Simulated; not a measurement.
# TbBeC: from a guess to a relaxed structure, part 2 of 2

Where does this trial cell of TbBeC go when cell and atoms are let free?

DFT PBE, scalar-relativistic, plane waves, PAW; 4f electrons in the core of a trivalent norm-conserving potential. The steps go on from the part before.

## 4. Relaxation on the finer mesh

The end of the coarse run is made exact in the group found at a tolerance of 0.06 Å and reduced to its primitive cell.

Input file input.yaml:

```yaml
crystal:
  lattice:
    - [3.3631319308, 0.0, 0.0]
    - [-1.6815659654, 2.9125576884, 0.0]
    - [0.0, 0.0, 3.817429814]
  atoms:
    - { symbol: Tb, position: [0.6666666667, 0.3333333333, 0.0] }
    - { symbol: Be, position: [0.3333333333, 0.6666666667, 0.5] }
    - { symbol: C, position: [0.0, 0.0, 0.5] }
basis:
  ecutwfc: 690
kpoints:
  mp_grid: { grid: [18, 18, 12] }
hamiltonian:
  xc: pbe
  pseudopotentials:
    kind: paw
    paw: { Tb: "pseudopotentials/pbe/nc/lanthanide_3plus/Tb.nc.paw" }
scf:
  occupations: { method: gaussian, width: 0.1 }
output:
  forces: true
  stress: true
  eigenvalues: true
  write_density: true
  write_potential: true
  elf: true
  volumetric_format: npy
relax:
  adjacent_minimum: "off"
  f_tol: 0.01
  max_steps: 80
  cell: { stress_tol: 0.05 }
```

On the command line:

```sh
dft run input.yaml --threads 1 --pin off --max-ram 2560MiB --backend cpu --events-out ev --progress --plain --runs-dir out
```

Output:

```text
Warning: RAYON_NUM_THREADS=1 ignored (pool sized by the plan → 1); use --threads N
Tb: read from a norm-conserving record beside PAW files; such a site has no one-centre terms, and under a hybrid no exact exchange with its core (scaled_semilocal), whatever hamiltonian.pseudopotentials.frozen_core_exchange says
Engine: dft, aarch64-unknown-linux-gnu
Pseudopotentials: kind: paw
Pseudopotential: Tb, nc, valence charge 11, recommended cutoff 680.284656 eV (normal), <dir>
Pseudopotential: Be, paw, valence charge 2, recommended cutoff 420 eV (normal), Be.paw
Pseudopotential: C, paw, valence charge 4, recommended cutoff 420 eV (normal), C.paw
Functional definition: PBE
  parameter kappa = 0.804
  parameter beta = 0.06672455060314922
  exchange = pbe_x(kappa = kappa, mu = beta*pi^2/3)
  correlation = pbe_c(beta = beta)
Crystal: 3 atoms, lattice volume = 37.393 Å³
Basis set: ecut = 690 eV, 1511 PW (Γ), exchange–correlation on 60×60×72 points (8 copies of the dense FFT grid, shifted against one another)
Bands: 13, of which v1, the nominal top of the filled ones, is band 9 counted from 1 (8 counted from 0)
Symmetry: 12 space group operations
Space group: P-6m2 (ITA 187), of the structure as read, at distance tolerance 3.3e-5 Å
k-points: 259 of 3888 (time reversal used)
Non-local potential: Tb, projectors of the file, l = 0: 2, l = 1: 2, l = 2: 2, l = 3: 1
Non-local potential: Be, projectors of the file, l = 0: 2, l = 1: 2, l = 2: 1
Non-local potential: C, projectors of the file, l = 0: 2, l = 1: 2, l = 2: 1
PAW form: soft (Blöchl's): semilocal exchange-correlation on the pseudo side does not see the compensation charge
PAW one-centre angular grid: Be, 110 points (default); XC on 64 Gauss nodes
PAW one-centre angular grid: C, 110 points (default); XC on 64 Gauss nodes
Initial density: superposition of atomic densities (chi_scale 0.1, normalization cell, long waves kept (reshape's long-wave potential 0.02 eV rms))
Initial wavefunctions: pseudopotential atomic-orbital guess
Functional: x = pbe(κ = 0.804, μ = 0.2195149727645171), c = pbe(β = 0.06672455060314922)
SCF iter   1: F=—  HF=-1505.469716 eV  |F-HF|=—  |Δ(HF+E_count)|=         —  Δρ=5.75e-2  dr2=2.49e0  ethr=3.10e-3  ⟨swp⟩=6.1  Hψ=22169  notcnv=0
preconditioner: auto → none  [metal: Δε(μ)=0.017 eV  Ē_g=15.620 eV  σ=0.100 eV  W_gap=0.09  n_scr=8 (ndim 8)  ℏωp=23.5 eV  f_vac=0.000  D(μ)=1.56/eV (n_scr^D=20)  sad-step TF]
SCF iter   2: F=—  HF=-1504.953760 eV  |F-HF|=—  |Δ(HF+E_count)|=   5.16e-1  Δρ=2.61e-2  dr2=4.59e-1  ethr=3.10e-3  ⟨swp⟩=2.7  Hψ=7705  notcnv=0  defer=59
SCF iter   3: F=—  HF=-1504.826905 eV  |F-HF|=—  |Δ(HF+E_count)|=   1.27e-1  Δρ=7.45e-3  dr2=2.84e-2  ethr=2.70e-3  ⟨swp⟩=2.9  Hψ=6009  notcnv=0  defer=59
SCF iter   4: F=—  HF=-1504.820576 eV  |F-HF|=—  |Δ(HF+E_count)|=   6.33e-3  Δρ=2.35e-3  dr2=1.05e-3  ethr=1.67e-4  ⟨swp⟩=2.2  Hψ=6164  notcnv=0  defer=58
SCF iter   5: F=—  HF=-1504.820798 eV  |F-HF|=—  |Δ(HF+E_count)|=   2.22e-4  Δρ=2.62e-4  dr2=3.01e-5  ethr=6.19e-6  ⟨swp⟩=2.6  Hψ=5106  notcnv=0  defer=58
SCF iter   6: F=—  HF=-1504.820805 eV  |F-HF|=—  |Δ(HF+E_count)|=   6.89e-6  Δρ=6.75e-5  dr2=2.98e-6  ethr=1.77e-7  ⟨swp⟩=2.6  Hψ=5148  notcnv=0  defer=58
SCF iter   7: F=-1504.820804 eV  HF=-1504.820804 eV  |F-HF|=2.59e-8  |Δ(HF+E_count)|=   4.95e-7  Δρ=9.48e-6  dr2=4.11e-8  ethr=5.88e-10  ⟨swp⟩=10.8  Hψ=27837  notcnv=0
SCF 1 converged in 7 iterations: F = -1504.820804 eV  dr2 = 4.11e-8
relax step   1: F+E_penalty+E_count = -1504.82080429 eV  Δ(F+E_penalty+E_count) = +0.000e0 eV  max|allowed force component| = 2.035e-16 eV/Å  Δτ_max = 0.0000 Å  P = +0.310 GPa  Ω = 37.393 Å³  (7 SCF iters, dr2 threshold 1.00e-7 eV, accepted)
Crystal: 3 atoms, lattice volume = 37.581 Å³
Initial density: handed on by an earlier stage of this run
Initial wavefunctions: those handed on with the density
iter 1 solved again at ethr=5.16e-7 eV; its pass at ethr=3.10e-3 eV (dr2=8.77e-5 eV) is discarded
SCF iter   1: F=—  HF=-1504.820670 eV  |F-HF|=—  |Δ(HF+E_count)|=         —  Δρ=4.49e-4  dr2=8.76e-5  ethr=5.16e-7  ⟨swp⟩=3.0  Hψ=26868  notcnv=0
preconditioner: auto → none  [metal: Δε(μ)=0.002 eV  Ē_g=15.524 eV  σ=0.100 eV  W_gap=0.01  n_scr=8 (ndim 8)  ℏωp=23.5 eV  f_vac=0.000  D(μ)=1.65/eV (n_scr^D=20)]
SCF iter   2: F=—  HF=-1504.820668 eV  |F-HF|=—  |Δ(HF+E_count)|=   1.71e-6  Δρ=3.04e-4  dr2=4.95e-5  ethr=5.15e-7  ⟨swp⟩=2.0  Hψ=4527  notcnv=0
SCF iter   3: F=—  HF=-1504.820657 eV  |F-HF|=—  |Δ(HF+E_count)|=   1.09e-5  Δρ=1.15e-4  dr2=2.41e-6  ethr=2.91e-7  ⟨swp⟩=2.2  Hψ=4430  notcnv=0
SCF iter   4: F=-1504.820657 eV  HF=-1504.820657 eV  |F-HF|=1.05e-8  |Δ(HF+E_count)|=   3.42e-8  Δρ=1.33e-5  dr2=2.51e-8  ethr=1.76e-9  ⟨swp⟩=8.3  Hψ=26461  notcnv=0
SCF 2 converged in 4 iterations: F = -1504.820657 eV  dr2 = 2.51e-8
relax step   2: F+E_penalty+E_count = -1504.82065742 eV  Δ(F+E_penalty+E_count) = +1.469e-4 eV  max|allowed force component| = 1.789e-16 eV/Å  Δτ_max = 0.0000 Å  P = -0.378 GPa  Ω = 37.581 Å³  energy of the carried Pulay correction = -1.350e-5 eV  (4 SCF iters, dr2 threshold 3.00e-7 eV, rejected (line search))
Crystal: 3 atoms, lattice volume = 37.478 Å³
iter 1 solved again at ethr=1.31e-7 eV; its pass at ethr=3.10e-3 eV (dr2=2.22e-5 eV) is discarded
SCF iter   1: F=—  HF=-1504.820925 eV  |F-HF|=—  |Δ(HF+E_count)|=         —  Δρ=2.44e-4  dr2=2.20e-5  ethr=1.31e-7  ⟨swp⟩=3.0  Hψ=26805  notcnv=0
preconditioner: auto → none  [metal: Δε(μ)=0.002 eV  Ē_g=15.537 eV  σ=0.100 eV  W_gap=0.01  n_scr=8 (ndim 8)  ℏωp=23.5 eV  f_vac=0.000  D(μ)=1.65/eV (n_scr^D=20)]
SCF iter   2: F=—  HF=-1504.820927 eV  |F-HF|=—  |Δ(HF+E_count)|=   2.78e-6  Δρ=1.52e-4  dr2=1.15e-5  ethr=1.29e-7  ⟨swp⟩=2.1  Hψ=4531  notcnv=0
SCF iter   3: F=—  HF=-1504.820925 eV  |F-HF|=—  |Δ(HF+E_count)|=   2.49e-6  Δρ=6.61e-5  dr2=8.15e-7  ethr=6.77e-8  ⟨swp⟩=2.2  Hψ=4387  notcnv=0
SCF iter   4: F=—  HF=-1504.820925 eV  |F-HF|=—  |Δ(HF+E_count)|=   2.75e-7  Δρ=8.92e-6  dr2=1.09e-8  ethr=4.79e-9  ⟨swp⟩=2.7  Hψ=5014  notcnv=0
SCF iter   5: F=—  HF=-1504.820925 eV  |F-HF|=—  |Δ(HF+E_count)|=   5.63e-9  Δρ=9.37e-7  dr2=2.12e-10  ethr=6.43e-11  ⟨swp⟩=2.5  Hψ=5466  notcnv=0
SCF iter   6: F=-1504.820925 eV  HF=-1504.820925 eV  |F-HF|=9.09e-13  |Δ(HF+E_count)|=  3.64e-12  Δρ=2.18e-7  dr2=1.14e-11  ethr=1.00e-12  ⟨swp⟩=7.6  Hψ=18497  notcnv=0
SCF 3 converged in 6 iterations: F = -1504.820925 eV  dr2 = 1.14e-11
relax step   3: F+E_penalty+E_count = -1504.82092473 eV  Δ(F+E_penalty+E_count) = -1.204e-4 eV  max|allowed force component| = 2.776e-16 eV/Å  Δτ_max = 0.0000 Å  P = -0.004 GPa  Ω = 37.478 Å³  energy of the carried Pulay correction = -6.115e-6 eV  (6 SCF iters, accepted)
Initial wavefunctions: pseudopotential atomic-orbital guess (no wavefunctions were taken with the density)
iter 1 solved again at ethr=8.41e-8 eV; its pass at ethr=3.10e-3 eV (dr2=1.43e-5 eV) is discarded
SCF iter   1: F=—  HF=-1504.820927 eV  |F-HF|=—  |Δ(HF+E_count)|=         —  Δρ=2.23e-6  dr2=2.90e-10  ethr=8.41e-8  ⟨swp⟩=4.3  Hψ=33709  notcnv=0
eigensolver tolerance schedule: the retry pair's looser diagonalisation over-reported the residual by 49325.16 of it (diagonalisation noise at an unbounded share of the residual, at the tolerance the schedule requests for it); recorded, not acted on — ethr = c·dr2/N_el stays at c = 1.0e-1
SCF iter   2: F=—  HF=-1504.820931 eV  |F-HF|=—  |Δ(HF+E_count)|=   4.11e-6  Δρ=1.11e-6  dr2=8.04e-11  ethr=1.71e-12  ⟨swp⟩=3.9  Hψ=8582  notcnv=0
SCF iter   3: F=-1504.820931 eV  HF=-1504.820931 eV  |F-HF|=7.96e-11  |Δ(HF+E_count)|=  9.44e-11  Δρ=7.11e-7  dr2=2.24e-11  ethr=1.00e-12  ⟨swp⟩=8.2  Hψ=19024  notcnv=0
SCF 4 converged in 3 iterations: F = -1504.820931 eV  dr2 = 2.24e-11
relax step   4: F+E_penalty+E_count = -1504.82093100 eV  Δ(F+E_penalty+E_count) = -6.269e-6 eV  max|allowed force component| = 2.776e-16 eV/Å  Δτ_max = 0.0000 Å  P = -0.003 GPa  Ω = 37.478 Å³  stress off target by 3.93e-3 GPa  SCF on the basis re-selected at this cell (its energy is not comparable with the rows above)  (3 SCF iters)
basis re-selected at this cell: Δ(F+E_penalty+E_count) = -6.269e-6 eV, ΔP = +0.001 GPa vs the last step (what re-selecting the basis moved, of the pressure what is left beyond the Pulay correction that the steps carried, after the strain that the cell walked since its last selection, with what the two solves' SCF thresholds leave and, on support functions, any second-order correction that the steps lacked; it is no measure of the basis error at this ecutwfc). This SCF's stress stands 3.93e-3 GPa from its target on what of the cell is left free (relax.cell.stress_tol is 5.00e-2 GPa) and its largest allowed force component is 2.78e-16 eV/Å (relax.f_tol is 1.00e-2 eV/Å): within both
SCF converged after 3 iterations
Free energy (F): -1504.820931 eV
Harris-Foulkes:  -1504.820931 eV  (|F-HF|=7.96e-11)
Internal energy: -1504.812685 eV  (E = F + TS)
E sigma→0 (E₀):  -1504.816808 eV
Entropy (-TS):   -0.008246 eV (-2.749 meV/atom)
Fermi energy:    12.001945 eV
--- Per-component energies (eV) ---
  E_band       = -50.297676
  E_kinetic    = 390.765565
  E_local      = -494.352210  (includes V_loc(G=0)·N_el)
  E_nonlocal   = 62.497635
  E_hartree    = 138.789980
  E_xc         = -362.569937
  E_vxc        = -279.591094  (∫ρ·V_xc dr)
  E_paw        = -158.105846  (= ΣΔE_a)
  E_vpaw       = -7.197573  (= ΣTr[D̂ρ^β])
  E_aug_tail   = 0.000001  (compensation charges beyond the density's cutoff)
  E_ewald      = -1081.837873
  E_smearing   = -0.008246  (= −TS)
  E_closure    = 0.000000  (closes the sum)
  Σ components = -1504.820931   (vs F -1504.820931, Δ=0.00e0)
--- Forces (eV/Å), atoms counted from 1 ---
  atom   1  Tb    -0.00000000     0.00000000    -0.00000000
  atom   2  Be    -0.00000000    -0.00000000     0.00000000
  atom   3  C      0.00000000     0.00000000    -0.00000000
  max |Σ_I F_I| component: 1.11e-16 eV/Å
--- Stress (GPa, compression-positive) ---
       -0.003932       0.000000      -0.000000
        0.000000      -0.003932      -0.000000
       -0.000000      -0.000000      -0.002058
  P = ⅓ Tr σ = -0.0033 GPa (-0.033 kbar)
--- Band table (eV; the first three rows and the last of 259) ---
  k-point 0: bands = ["-32.6175", "-9.4879", "-8.9863", "-8.9863", "0.7296", "10.8672", "10.8672", "10.9190", "11.0042", "15.5811", "16.5418", "16.5418", "17.8487"]
  k-point 1: bands = ["-32.6168", "-9.5144", "-8.9847", "-8.9847", "0.8165", "10.0793", "10.9090", "10.9090", "11.8151", "15.6965", "16.2738", "16.2738", "17.6940"]
  k-point 2: bands = ["-32.6148", "-9.5854", "-8.9805", "-8.9805", "1.0623", "9.1954", "11.0290", "11.0290", "12.6362", "15.7396", "15.7396", "16.0098", "17.2450"]
  k-point 258: bands = ["-32.5018", "-9.6903", "-9.6793", "-9.5285", "2.4230", "7.1351", "9.1103", "10.3896", "11.9776", "17.5779", "18.3146", "19.0069", "19.0249"]
--- Relaxed structure (3 steps of the walk, 2 accepted, 1 SCFs on fresh bases) ---
  F+E_penalty+E_count = -1504.82093100 eV   max|allowed force component| = 2.776e-16 eV/Å   (the final SCF, on the basis selected at the relaxed cell)
  cell:  # Å, volume = 37.4778 Å³
    - [3.363838501718714, 0.0, 0.0]
    - [-1.681919250859357, 2.9131695967165903, 0.0]
    - [0.0, 0.0, 3.824483093866092]
  atoms:
    - { symbol: Tb, position: [0.6666666666666666, 0.3333333333333333, 0.0] }
    - { symbol: Be, position: [0.3333333333333333, 0.6666666666666666, 0.5] }
    - { symbol: C, position: [1.359236938926963e-34, 2.718473877853926e-34, 0.5] }
```

Run time: 1.7 min. Hardware: 1 thread of Arm Neoverse V2, shared host; peak memory 0.58 GiB.

The steps of the relaxation:

| step | E - E(step 1) (eV/cell) | largest force component (eV/Å) | pressure (GPa) | volume (Å³) |
| --- | --- | --- | --- | --- |
| 1 | 0.0000 | 0.0000 | 0.31 | 37.39 |
| 2 | 0.0001 | 0.0000 | -0.38 | 37.58 |
| 3 | -0.0001 | 0.0000 | 0.00 | 37.48 |
| 4 | -0.0001 | 0.0000 | 0.00 | 37.48 |

Step 1 is the start. Step 4 repeats the geometry before it on a plane-wave basis chosen anew for that cell, so its energy need not be comparable with the rows above. Step 2 was tried and not accepted.

|  | before | after | change |
| --- | --- | --- | --- |
| a (Å) | 3.363 | 3.364 | 0.0 % |
| b (Å) | 3.363 | 3.364 | 0.0 % |
| c (Å) | 3.817 | 3.824 | +0.2 % |
| volume (Å³/atom) | 12.46 | 12.49 | +0.2 % |
| shortest distance (Å) | 1.942 | 1.942 | 0.0 % |
| space group (0.01 Å) | P-6m2 | P-6m2 | same |

Forces and stress were held to the start's 12 operations: a distortion of lower symmetry was not tested.

Density in a lattice plane of the grid's cell (edges 3.36 and 3.36 Å, at 0.500 of the third edge), which holds Be and C.

Values in e/Å³, 12 rows by 12 columns:
```
1.63 1.39 0.88 0.51 0.32 0.24 0.24 0.32 0.51 0.87 1.39 1.64
1.21 0.88 0.58 0.40 0.27 0.21 0.27 0.39 0.57 0.87 1.20 1.32
0.66 0.51 0.40 0.27 0.15 0.15 0.27 0.39 0.50 0.64 0.76 0.77
0.36 0.32 0.27 0.15 0.08 0.15 0.26 0.32 0.35 0.39 0.41 0.40
0.23 0.24 0.21 0.15 0.15 0.21 0.24 0.23 0.22 0.22 0.22 0.22
0.20 0.24 0.27 0.27 0.26 0.24 0.20 0.16 0.14 0.14 0.15 0.16
0.23 0.32 0.39 0.39 0.32 0.23 0.16 0.12 0.10 0.10 0.12 0.16
0.36 0.51 0.57 0.50 0.35 0.22 0.14 0.10 0.09 0.10 0.15 0.23
0.66 0.87 0.87 0.64 0.39 0.22 0.14 0.10 0.10 0.14 0.23 0.40
1.21 1.39 1.20 0.76 0.41 0.22 0.15 0.12 0.15 0.23 0.42 0.77
1.63 1.64 1.32 0.77 0.40 0.22 0.16 0.16 0.23 0.40 0.77 1.31
1.60 1.63 1.21 0.66 0.36 0.23 0.20 0.23 0.36 0.66 1.21 1.63
```
Columns run along the first of these edges and rows up along the second, over one cell in 12 and 12 even steps from the bottom left corner. Atoms in the plane (fractional): Be at (0.33, 0.67), C at (0.00, 0.00).

ELF in the same plane.

Values, 12 rows by 12 columns:
```
0.28 0.65 0.84 0.81 0.58 0.27 0.29 0.61 0.81 0.85 0.70 0.32
0.73 0.84 0.85 0.69 0.25 0.07 0.26 0.71 0.85 0.85 0.75 0.65
0.80 0.81 0.69 0.27 0.02 0.01 0.25 0.71 0.82 0.81 0.77 0.77
0.69 0.58 0.25 0.02 0.00 0.01 0.24 0.60 0.69 0.70 0.69 0.69
0.44 0.27 0.07 0.01 0.01 0.06 0.26 0.43 0.48 0.49 0.49 0.48
0.31 0.29 0.26 0.25 0.24 0.26 0.28 0.27 0.26 0.25 0.26 0.28
0.44 0.61 0.71 0.71 0.60 0.43 0.27 0.17 0.12 0.12 0.17 0.28
0.69 0.81 0.85 0.82 0.69 0.48 0.26 0.12 0.09 0.13 0.26 0.48
0.81 0.85 0.85 0.81 0.70 0.49 0.25 0.12 0.13 0.25 0.48 0.69
0.73 0.70 0.75 0.77 0.69 0.49 0.26 0.17 0.26 0.48 0.68 0.76
0.28 0.32 0.65 0.77 0.69 0.48 0.28 0.28 0.48 0.69 0.76 0.59
0.01 0.28 0.73 0.80 0.69 0.44 0.31 0.44 0.69 0.81 0.73 0.28
```
Columns run along the first of these edges and rows up along the second, over one cell in 12 and 12 even steps from the bottom left corner. Atoms in the plane (fractional): Be at (0.33, 0.67), C at (0.00, 0.00).

Both are smooth fields of the valence electrons: close to the nuclei they are not physical.

The highest ELF values outside the cores: 0.87 on the C–Be line, 0.9 Å from C; 0.63 beside Be, off the lines to its neighbours, 1.2 Å from Be.

## 5. Variant: n_extra_bands 1, ecutwfc left out

input.yaml, as its differences from that of step 4:

```diff
@@ -9,4 +9,2 @@
     - { symbol: C, position: [0.0, 0.0, 0.5] }
-basis:
-  ecutwfc: 690
 kpoints:
@@ -20,10 +18,7 @@
   occupations: { method: gaussian, width: 0.1 }
+  n_extra_bands: 1
 output:
   forces: true
+  eigenvalues: true
   stress: true
-  eigenvalues: true
-  write_density: true
-  write_potential: true
-  elf: true
-  volumetric_format: npy
 relax:
```

On the command line:

```sh
dft run input.yaml --threads 1 --pin off --max-ram 2560MiB --backend cpu --events-out ev --progress --plain --runs-dir out
```

Output (excerpt; [...] marks lines left out):

```text
Warning: RAYON_NUM_THREADS=1 ignored (pool sized by the plan → 1); use --threads N
Tb: read from a norm-conserving record beside PAW files; such a site has no one-centre terms, and under a hybrid no exact exchange with its core (scaled_semilocal), whatever hamiltonian.pseudopotentials.frozen_core_exchange says
scf.n_extra_bands = 1 over 9 filled bands (N_el = 17.0): the run solves 10 bands
[...]
Pseudopotentials: kind: paw
Pseudopotential: Tb, nc, valence charge 11, recommended cutoff 680.284656 eV (normal), <dir>
Pseudopotential: Be, paw, valence charge 2, recommended cutoff 420 eV (normal), Be.paw
Pseudopotential: C, paw, valence charge 4, recommended cutoff 420 eV (normal), C.paw
Functional definition: PBE
[...]
Crystal: 3 atoms, lattice volume = 37.393 Å³
Basis set: ecut = 680.284656 eV, 1511 PW (Γ), exchange–correlation on 60×60×72 points (8 copies of the dense FFT grid, shifted against one another)
[...]
--- Stress (GPa, compression-positive) ---
       -0.003462       0.000000       0.000000
        0.000000      -0.003462       0.000000
        0.000000       0.000000      -0.001700
  P = ⅓ Tr σ = -0.0029 GPa (-0.029 kbar)
--- Band table (eV; the first three rows and the last of 259) ---
  k-point 0: bands = ["-32.6175", "-9.4879", "-8.9863", "-8.9863", "0.7296", "10.8672", "10.8672", "10.9190", "11.0042", "15.5812"]
[...]
--- Relaxed structure (3 steps of the walk, 2 accepted, 1 SCFs on fresh bases) ---
  F+E_penalty+E_count = -1504.82085752 eV   max|allowed force component| = 4.071e-16 eV/Å   (the final SCF, on the basis selected at the relaxed cell)
  cell:  # Å, volume = 37.4777 Å³
    - [3.363836010595893, 0.0, 0.0]
    - [-1.6819180052979466, 2.9131674393409437, 0.0]
    - [0.0, 0.0, 3.8244809312516965]
  atoms:
    - { symbol: Tb, position: [0.6666666666666666, 0.3333333333333333, 0.0] }
    - { symbol: Be, position: [0.3333333333333333, 0.6666666666666666, 0.49999999999999994] }
    - { symbol: C, position: [1.4720828750968564e-34, 3.453196547544177e-34, 0.49999999999999994] }
```

It took 86 s on 1 thread of Arm Neoverse V2, shared host; peak memory 0.53 GiB.

| run | ending | energy change | pressure (GPa) | gap (eV) | force (eV/Å) | cycles | time |
| --- | --- | --- | --- | --- | --- | --- | --- |
| step 4 | converged | 0 | 0.0 | 0.00 | 0.00 | - | 1.7 min |
| variant | converged | 0.0 meV/atom | 0.0 | 0.00 | 0.00 | - | 86 s |

Changing the band count and cutoff leaves the energy as it was (0.0 meV/atom).

## 6. What came out

This closing draws on all 2 parts. Changes of volume or cell count from the first structure of part 1.

| quantity | value |
| --- | --- |
| symmetry at the end (tolerance 0.05 Å) | space group P-6m2 (No. 187) |
| conventional cell | a = 3.364 Å, b = 3.364 Å, c = 3.824 Å, α = 90.00°, β = 90.00°, γ = 120.00° |
| volume | 12.49 Å³/atom |
| energy over the elements | -0.22 eV/atom |
| gap on the mesh | none (metal) |

**Reading.** The space group P-6m2 (No. 187) is kept, and the volume per atom shrinks by 10.2 % from the first guess. It lies below the elements, which doesn't yet make it stable: competing phases were not computed in this session. No finished test with a distortion of lower symmetry is shown, so the end may be a saddle point. The runs treat Tb without spin-orbit coupling. The lanthanide's 4f electrons sit in the core of its potential, so it is trivalent by construction and shows no f bands or moments.

